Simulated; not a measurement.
# SrFeO3 (Pm-3m): from the listed cell to zero pressure, part 2 of 3

Aim: the volume at which the pressure of SrFeO3 (Pm-3m) vanishes.

DFT PBE+U (U_eff = 4 eV on Fe 3d), scalar-relativistic, plane waves, PAW. Earlier steps stand in the parts before.

## Step 4: Next volume, run 3

input.yaml reads:

```yaml
crystal:
  lattice:
    - [3.8874619503, 0.0, 0.0]
    - [0.0, 3.8874619503, 0.0]
    - [0.0, 0.0, 3.8874619503]
  atoms:
    - { symbol: Sr, position: [0.0, 0.0, 0.0] }
    - { symbol: Fe, position: [0.5, 0.5, 0.5], spin: 3.76 }
    - { symbol: O, position: [0.0, 0.5, 0.5] }
    - { symbol: O, position: [0.5, 0.0, 0.5] }
    - { symbol: O, position: [0.5, 0.5, 0.0] }
basis:
  ecutwfc: 300
  ecutrho_ratio: 4
kpoints:
  mp_grid: { grid: [6, 6, 6] }
hamiltonian:
  xc: pbe
  hubbard:
    sites:
      - { species: Fe, l: d, u_eff: 4.0, starting_ns: start.occupation_matrices }
    ns_hold: { iters: 6 }
scf:
  occupations: { method: gaussian, width: 0.05 }
  lower_state_search: "off"
output:
  forces: true
  stress: true
  eigenvalues: true
  populations: true
  hubbard: { sites: [{ species: Fe, l: d }] }
magnetization:
  spin_polarized: true
```

The open shells start from the occupation matrices of the run at the neighbouring geometry (file start.occupation_matrices).

The run is started by

```
$ dft run input.yaml --threads 2 --pin off --max-ram 5120MiB --backend cpu --events-out ev --progress --plain --runs-dir out
```

What it wrote:

```text
Warning: basis.ecutwfc = 300 eV is below the records' recommended 420 eV, and the density's cutoff is lower with it unless basis.ecutrho_ratio is high enough to keep the records' density cutoff: compare with a run at a higher cutoff
Warning: basis.ecutrho_ratio = 4 (ecutrho = 1200 eV) is below the records' recommended 1680 eV
Warning: RAYON_NUM_THREADS=2 ignored (pool sized by the plan → 2); use --threads N
Sr: projections on atomic orbitals take those of the free atom [Ar 3d10] 4s2 4p6 5s2, of charge +0.00 (hamiltonian.pseudopotentials.projection_atoms); the dataset's partial waves leave at most 2.8e-6 of an orbital's norm unspanned inside its sphere
Fe: projections on atomic orbitals take those of the free atom [Ne] 3s2 3p6 3d6 4s2, of charge +0.00 (hamiltonian.pseudopotentials.projection_atoms); the dataset's partial waves leave at most 1.1e-6 of an orbital's norm unspanned inside its sphere
O: projections on atomic orbitals take those of the free atom [He] 2s2 2p4, of charge +0.00 (hamiltonian.pseudopotentials.projection_atoms); the dataset's partial waves leave at most 1.9e-8 of an orbital's norm unspanned inside its sphere
hamiltonian.hubbard.sites[].starting_ns: atoms 1 take their starting occupation matrices from start.occupation_matrices, whose run converged (SHA-256 )
Engine: dft, aarch64-unknown-linux-gnu
Pseudopotentials: kind: paw
Pseudopotential: Sr, paw, valence charge 10, recommended cutoff 420 eV (normal), Sr.paw
Pseudopotential: Fe, paw, valence charge 16, recommended cutoff 420 eV (normal), Fe.paw
Pseudopotential: O, paw, valence charge 6, recommended cutoff 420 eV (normal), O.paw
Functional definition: PBE
  parameter kappa = 0.804
  parameter beta = 0.06672455060314922
  exchange = pbe_x(kappa = kappa, mu = beta*pi^2/3)
  correlation = pbe_c(beta = beta)
Crystal: 5 atoms, lattice volume = 58.749 Å³
Basis set: ecut = 300 eV, 739 PW (Γ), exchange–correlation on 48×48×48 points (8 copies of the dense FFT grid, shifted against one another)
Bands: 29, of which v1, the nominal top of the filled ones, is band 22 counted from 1 (21 counted from 0)
Symmetry: 48 space group operations
Space group: Pm-3m (ITA 221), of the structure as read, at distance tolerance 3.9e-5 Å
Magnetic group: BNS 221.92 (UNI 1594), of the structure as read, at distance tolerance 3.9e-5 Å
k-points: 20 of 216
Non-local potential: Sr, projectors of the file, l = 0: 3, l = 1: 2, l = 2: 2
Non-local potential: Fe, projectors of the file, l = 0: 3, l = 1: 2, l = 2: 3, l = 3: 1
Non-local potential: O, projectors of the file, l = 0: 2, l = 1: 2, l = 2: 1
PAW form: soft (Blöchl's): semilocal exchange-correlation on the pseudo side does not see the compensation charge
PAW one-centre angular grid: Sr, 110 points (default); XC on 64 Gauss nodes
PAW one-centre angular grid: Fe, 590 points (default); XC on 64 Gauss nodes
PAW one-centre angular grid: O, 110 points (default); XC on 64 Gauss nodes
Initial density: superposition of atomic densities (chi_scale 0.1, normalization cell, long waves kept (reshape's long-wave potential 0.00 eV rms))
Starting moments: Σ|m| = 3.76 μB on 1 of 5 sites
Initial wavefunctions: pseudopotential atomic-orbital guess
Functional: x = pbe(κ = 0.804, μ = 0.2195149727645171), c = pbe(β = 0.06672455060314922)
SCF iter   1: F=—  HF=-9725.457591 eV  |F-HF|=—  |Δ(HF+E_count)|=         —  Δρ=4.31e-2 (↑4.31e-2 ↓4.19e-2)  dr2=2.21e0  dr2_m=3.04e-1  M=4.039 μB ∫|m|=4.158 μB  β_m=1.00  ethr=3.10e-3  ⟨swp⟩=6.9  Hψ=5360  notcnv=0
preconditioner: auto → Kerker (q_TF=auto, 2.600 Å⁻¹)  [metal: Δε(μ)=0.038 eV  Ē_g=12.757 eV  σ=0.050 eV  W_gap=0.41  n_scr=18 (ndim 8)  ℏωp=28.2 eV  f_vac=0.000  D(μ)=1.39/eV (n_scr^D=6)]
spin=Collinear: Kerker preconditioning applied to the charge; magnetization (m = ρ↑ − ρ↓) channel mixes plain (no charge-response kernel on spin).
SCF iter   2: F=—  HF=-9725.265546 eV  |F-HF|=—  |Δ(HF+E_count)|=   1.92e-1  Δρ=2.49e-2 (↑2.29e-2 ↓2.49e-2)  dr2=1.33e0  dr2_m=2.06e-2  M=4.035 μB ∫|m|=4.232 μB  β_m=1.00  ethr=3.10e-3  ⟨swp⟩=2.1  Hψ=1672  notcnv=0  defer=89
SCF iter   3: F=—  HF=-9725.206479 eV  |F-HF|=—  |Δ(HF+E_count)|=   5.91e-2  Δρ=1.42e-2 (↑1.42e-2 ↓1.41e-2)  dr2=6.11e-1  dr2_m=1.90e-3  M=4.080 μB ∫|m|=4.267 μB  β_m=1.00  ethr=3.03e-3  ⟨swp⟩=2.1  Hψ=1263  notcnv=0  defer=89
SCF iter   4: F=—  HF=-9725.138014 eV  |F-HF|=—  |Δ(HF+E_count)|=   6.85e-2  Δρ=7.64e-3 (↑7.64e-3 ↓6.77e-3)  dr2=1.05e-1  dr2_m=8.29e-4  M=4.083 μB ∫|m|=4.264 μB  β_m=0.30  ethr=1.39e-3  ⟨swp⟩=2.5  Hψ=2138  notcnv=0  defer=90
SCF iter   5: F=—  HF=-9725.156000 eV  |F-HF|=—  |Δ(HF+E_count)|=   1.80e-2  Δρ=4.15e-3 (↑4.15e-3 ↓3.37e-3)  dr2=1.98e-2  dr2_m=1.31e-3  M=4.083 μB ∫|m|=4.263 μB  β_m=0.30  ethr=2.39e-4  ⟨swp⟩=2.4  Hψ=2379  notcnv=0  defer=91
SCF iter   6: F=—  HF=-9725.180893 eV  |F-HF|=—  |Δ(HF+E_count)|=   2.49e-2  Δρ=3.15e-3 (↑2.53e-3 ↓3.15e-3)  dr2=9.58e-3  dr2_m=1.34e-3  M=4.083 μB ∫|m|=4.260 μB  β_m=0.30  ethr=4.50e-5  ⟨swp⟩=1.1  Hψ=1099  notcnv=0  defer=91
SCF iter   7: F=—  HF=-9725.192892 eV  |F-HF|=—  |Δ(HF+E_count)|=   1.20e-2  Δρ=1.96e-3 (↑1.18e-3 ↓1.96e-3)  dr2=1.09e-3  dr2_m=1.04e-3  M=4.083 μB ∫|m|=4.258 μB  β_m=0.30  ethr=2.18e-5  ⟨swp⟩=2.0  Hψ=2020  notcnv=0  defer=91
Mixer restart at iter 7: flushing history
SCF iter   8: F=—  HF=-9725.199570 eV  |F-HF|=—  |Δ(HF+E_count)|=         —  Δρ=1.03e-3 (↑1.03e-3 ↓6.32e-4)  dr2=1.59e-4  dr2_m=2.69e-4  M=4.083 μB ∫|m|=4.261 μB  β_m=1.00  ethr=2.47e-6  ⟨swp⟩=1.9  Hψ=1480  notcnv=0  defer=91
SCF iter   9: F=—  HF=-9725.203337 eV  |F-HF|=—  |Δ(HF+E_count)|=   3.77e-3  Δρ=4.06e-4 (↑4.06e-4 ↓3.76e-4)  dr2=1.17e-4  dr2_m=9.52e-6  M=4.083 μB ∫|m|=4.263 μB  β_m=1.00  ethr=3.61e-7  ⟨swp⟩=2.0  Hψ=1893  notcnv=0  defer=91
SCF iter  10: F=—  HF=-9725.204935 eV  |F-HF|=—  |Δ(HF+E_count)|=   1.60e-3  Δρ=1.89e-4 (↑1.89e-4 ↓1.29e-4)  dr2=4.06e-5  dr2_m=5.09e-6  M=4.083 μB ∫|m|=4.264 μB  β_m=1.00  ethr=2.66e-7  ⟨swp⟩=2.0  Hψ=1931  notcnv=0  defer=91
SCF iter  11: F=—  HF=-9725.205639 eV  |F-HF|=—  |Δ(HF+E_count)|=   7.04e-4  Δρ=1.94e-4 (↑9.42e-5 ↓1.94e-4)  dr2=4.25e-5  dr2_m=7.89e-6  M=4.083 μB ∫|m|=4.265 μB  β_m=0.30  ethr=9.24e-8  ⟨swp⟩=2.5  Hψ=1875  notcnv=0  defer=91
Mixer restart at iter 11: flushing history
spin-set hold released at iteration 11 (settled: charge residual and site-moment steps within their bounds): the magnetisation degrees of freedom join the quasi-Newton model from the next iteration; the mixer history was flushed
SCF iter  12: F=—  HF=-9725.206034 eV  |F-HF|=—  |Δ(HF+E_count)|=   3.95e-4  Δρ=2.04e-4 (↑1.20e-4 ↓2.04e-4)  dr2=3.53e-5  dr2_m=1.16e-5  M=4.083 μB ∫|m|=4.265 μB  β_m=0.65  ethr=9.24e-8  ⟨swp⟩=2.0  Hψ=1274  notcnv=0  defer=91
SCF iter  13: F=—  HF=-9725.206439 eV  |F-HF|=—  |Δ(HF+E_count)|=   4.05e-4  Δρ=1.19e-4 (↑1.19e-4 ↓8.43e-5)  dr2=9.00e-6  dr2_m=4.59e-6  M=4.083 μB ∫|m|=4.267 μB  β_m=0.82  ethr=8.03e-8  ⟨swp⟩=2.0  Hψ=1971  notcnv=0  defer=91
SCF iter  14: F=—  HF=-9725.206440 eV  |F-HF|=—  |Δ(HF+E_count)|=   5.68e-7  Δρ=7.26e-5 (↑3.59e-5 ↓7.26e-5)  dr2=7.91e-6  dr2_m=2.13e-7  M=4.083 μB ∫|m|=4.268 μB  β_m=0.70  ethr=2.04e-8  ⟨swp⟩=2.0  Hψ=1735  notcnv=0  defer=91
SCF iter  15: F=—  HF=-9725.206439 eV  |F-HF|=—  |Δ(HF+E_count)|=   9.73e-7  Δρ=4.45e-5 (↑2.13e-5 ↓4.45e-5)  dr2=1.97e-6  dr2_m=1.23e-7  M=4.083 μB ∫|m|=4.268 μB  β_m=0.71  ethr=1.80e-8  ⟨swp⟩=1.9  Hψ=1556  notcnv=0  defer=91
SCF iter  16: F=—  HF=-9725.206438 eV  |F-HF|=—  |Δ(HF+E_count)|=   2.16e-7  Δρ=2.05e-5 (↑8.61e-6 ↓2.05e-5)  dr2=4.95e-7  dr2_m=4.07e-8  M=4.083 μB ∫|m|=4.268 μB  β_m=0.86  ethr=4.48e-9  ⟨swp⟩=1.5  Hψ=1178  notcnv=0  defer=91
SCF iter  17: F=-9725.206438 eV  HF=-9725.206438 eV  |F-HF|=2.54e-8  |Δ(HF+E_count)|=   5.87e-8  Δρ=5.77e-6 (↑5.77e-6 ↓4.87e-6)  dr2=4.32e-8  dr2_m=8.21e-10  M=4.083 μB ∫|m|=4.268 μB  ethr=2.27e-10  ⟨swp⟩=9.0  Hψ=5249  notcnv=0
the search or the solves at the SCF's close seem to have found levels that the self-consistency loop had missed (the run counts 1). By its estimate they hold under 1e-12 electrons; where the run keeps them, the occupations were computed again with them
SCF 1 converged in 17 iterations: F = -9725.206438 eV  dr2 = 4.32e-8
SCF converged after 17 iterations
Magnetization: 4.0834 μB (24.0417 up, 19.9583 down)
Absolute magnetization: 4.2798 μB (∫|ρ↑−ρ↓|, with the PAW one-centre terms)
Spin contamination: 0.1753 ħ² per cell (⟨S²⟩ above its minimum at these occupations)
Per-site moments (μB) at R_I (Å): [(0.006717031290520981, 1.1339009164979972), (3.4776552605424795, 0.8017890272493751), (0.0778807686533263, 0.8017890272493751), (0.07788076865332606, 0.8017890272493751), (0.07788076865332563, 0.8017890272493751)]
Free energy (F): -9725.206438 eV
Harris-Foulkes:  -9725.206438 eV  (|F-HF|=2.54e-8)
Internal energy: -9725.205591 eV  (E = F + TS)
E sigma→0 (E₀):  -9725.206015 eV
Entropy (-TS):   -0.000847 eV (-0.169 meV/atom)
Fermi energy:    9.996111 eV
--- Per-component energies (eV) ---
  E_band       = -397.938159
  E_kinetic    = 1118.378056
  E_local      = -4422.349711  (includes V_loc(G=0)·N_el)
  E_nonlocal   = 564.959090
  E_hartree    = 1698.620380
  E_xc         = -514.307158
  E_vxc        = -598.509000  (∫ρ·V_xc dr)
  E_hubbard    = 2.120492  (on-site DFT+U / exact-exchange correction)
  E_vhub       = -7.526309  (the Hubbard potential's part of the band-sum identity)
  E_paw        = -4535.367680  (= ΣΔE_a)
  E_vpaw       = -450.158465  (= ΣTr[D̂ρ^β])
  E_aug_tail   = 0.034295  (compensation charges beyond the density's cutoff)
  E_ewald      = -3637.293355
  E_smearing   = -0.000847  (= −TS)
  E_closure    = 0.000000  (closes the sum)
  Σ components = -9725.206438   (vs F -9725.206438, Δ=0.00e0)
--- Specified on-site occupations, and those of the state reported ---
  electrons in the specified blocks: 5.8927 specified, 5.8837 found
  site 1 (l=d) ↑: largest change of an orbital's occupation 0.0112; electrons 4.7427 specified, 4.7653 found; spectral distance 0.0159
  site 1 (l=d) ↓: largest change of an orbital's occupation 0.0066; electrons 1.1499 specified, 1.1184 found; spectral distance 0.0141
--- Forces (eV/Å), atoms counted from 1 ---
  atom   1  Sr    -0.00000000     0.00000000     0.00000000
  atom   2  Fe     0.00000000    -0.00000000    -0.00000000
  atom   3  O      0.00000000     0.00000000     0.00000000
  atom   4  O      0.00000000    -0.00000000    -0.00000000
  atom   5  O      0.00000000    -0.00000000     0.00000000
  max |Σ_I F_I| component: 2.66e-28 eV/Å
--- Stress (GPa, compression-positive) ---
       -0.031999      -0.000000       0.000000
       -0.000000      -0.031999       0.000000
        0.000000       0.000000      -0.031999
  P = ⅓ Tr σ = -0.0320 GPa (-0.320 kbar)
--- Band table (eV; the first three rows and the last of 40) ---
  k-point 0 ↑: bands = ["-81.3356", "-47.2597", "-47.2597", "-47.2597", "-22.6095", "-8.2044", "-6.9558", "-6.9558", "-4.6112", "-4.6112", "-4.6112", "3.5138", "3.5138", "3.5138", "5.4513", "5.4513", "5.8981", "5.8981", "5.8981", "8.5706", "8.5706", "8.5706", "9.2633", "9.2633", "9.2633", "15.5154", "15.5154", "16.0306", "18.0347"]
  k-point 1 ↑: bands = ["-81.3351", "-47.2552", "-47.2552", "-47.2533", "-22.6031", "-8.1898", "-7.0014", "-6.9403", "-4.5976", "-4.5976", "-4.4727", "3.4504", "3.4504", "3.5294", "4.1903", "5.4640", "5.9538", "5.9538", "6.9183", "8.4029", "8.5982", "8.5982", "9.1669", "9.2191", "9.2191", "15.9578", "15.9750", "16.6795", "18.0853"]
  k-point 2 ↑: bands = ["-81.3350", "-47.2524", "-47.2524", "-47.2523", "-22.5903", "-8.2120", "-7.0045", "-6.9183", "-4.5701", "-4.5701", "-4.2358", "3.0095", "3.3094", "3.3094", "3.5514", "5.4694", "6.0122", "6.0122", "7.2934", "8.0311", "8.6813", "8.6813", "9.0809", "9.0809", "9.2517", "16.8974", "16.9586", "18.1926", "18.3084"]
  k-point 19 ↓: bands = ["-76.8679", "-42.9019", "-42.9019", "-42.9019", "-22.5372", "-6.7717", "-6.7717", "-6.7717", "-4.8608", "-4.8608", "-4.8608", "3.6515", "5.6425", "5.6425", "6.4723", "6.4723", "6.4723", "10.0441", "10.0441", "10.0441", "12.3640", "12.3640", "12.3640", "14.7048", "14.7048", "17.0051", "17.0051", "17.0051", "19.9098"]
Occupation matrices written to <dir>
--- Löwdin populations: 5 sites ---
  site symbol       q [e]    m [muB]
     0     Sr      8.2958     0.0123
     1     Fe     14.4964     3.5890
     2      O      6.9533     0.1476
     3      O      6.9533     0.1476
     4      O      6.9533     0.1476
  spilling = 0.007908 (of n_electrons = 44.000000)
--- Occupation matrices: 1 shell (run DFT+U table (all-electron-ortho-atomic); ε = 2.50e-3) ---
  Fe1 d_3D: site group Oh (m-3m)
  Fe1 d_3D up     Tr n = 4.7653  λ = 0.887 0.887 0.997 0.997 0.997  [2× z2 0.50 (Eg 1.00) Eg(1.00) | 3× xz 0.33 (T2g 1.00) T2g(1.00)]
  Fe1 d_3D dn     Tr n = 1.1184  λ = 0.176 0.176 0.176 0.296 0.296  [3× xz 0.33 (T2g 1.00) T2g(1.00) | 2× z2 0.50 (Eg 1.00) Eg(1.00)]
  specified occupation → Fe1 d_3D up: matrix, ‖Δ‖_F = 0.0159, Tr Δ = -0.0226, displaced = 0.0113, d_λ = 0.0159; orbital distance = 0.0000
  specified occupation → Fe1 d_3D dn: matrix, ‖Δ‖_F = 0.0141, Tr Δ = +0.0315, displaced = 0.0158, d_λ = 0.0141; orbital distance = 0.0000
  Tr n, λ and their labels are of the run-group-symmetrised matrices; stabiliser: 48 of 96 elements of G0×{1,Θ} (closed), max defect 2.3e-15 at τ = 5.3e-4
```

It took 3.5 s on 2 threads of Arm Neoverse V1, shared host; peak memory 0.35 GiB.

This gives: volume 11.750 Å³/atom, pressure -0.03 GPa, a metal on this mesh, moments in the atoms' spheres Fe 3.48; O 0.08 μB.

[end of part 2 of 3]
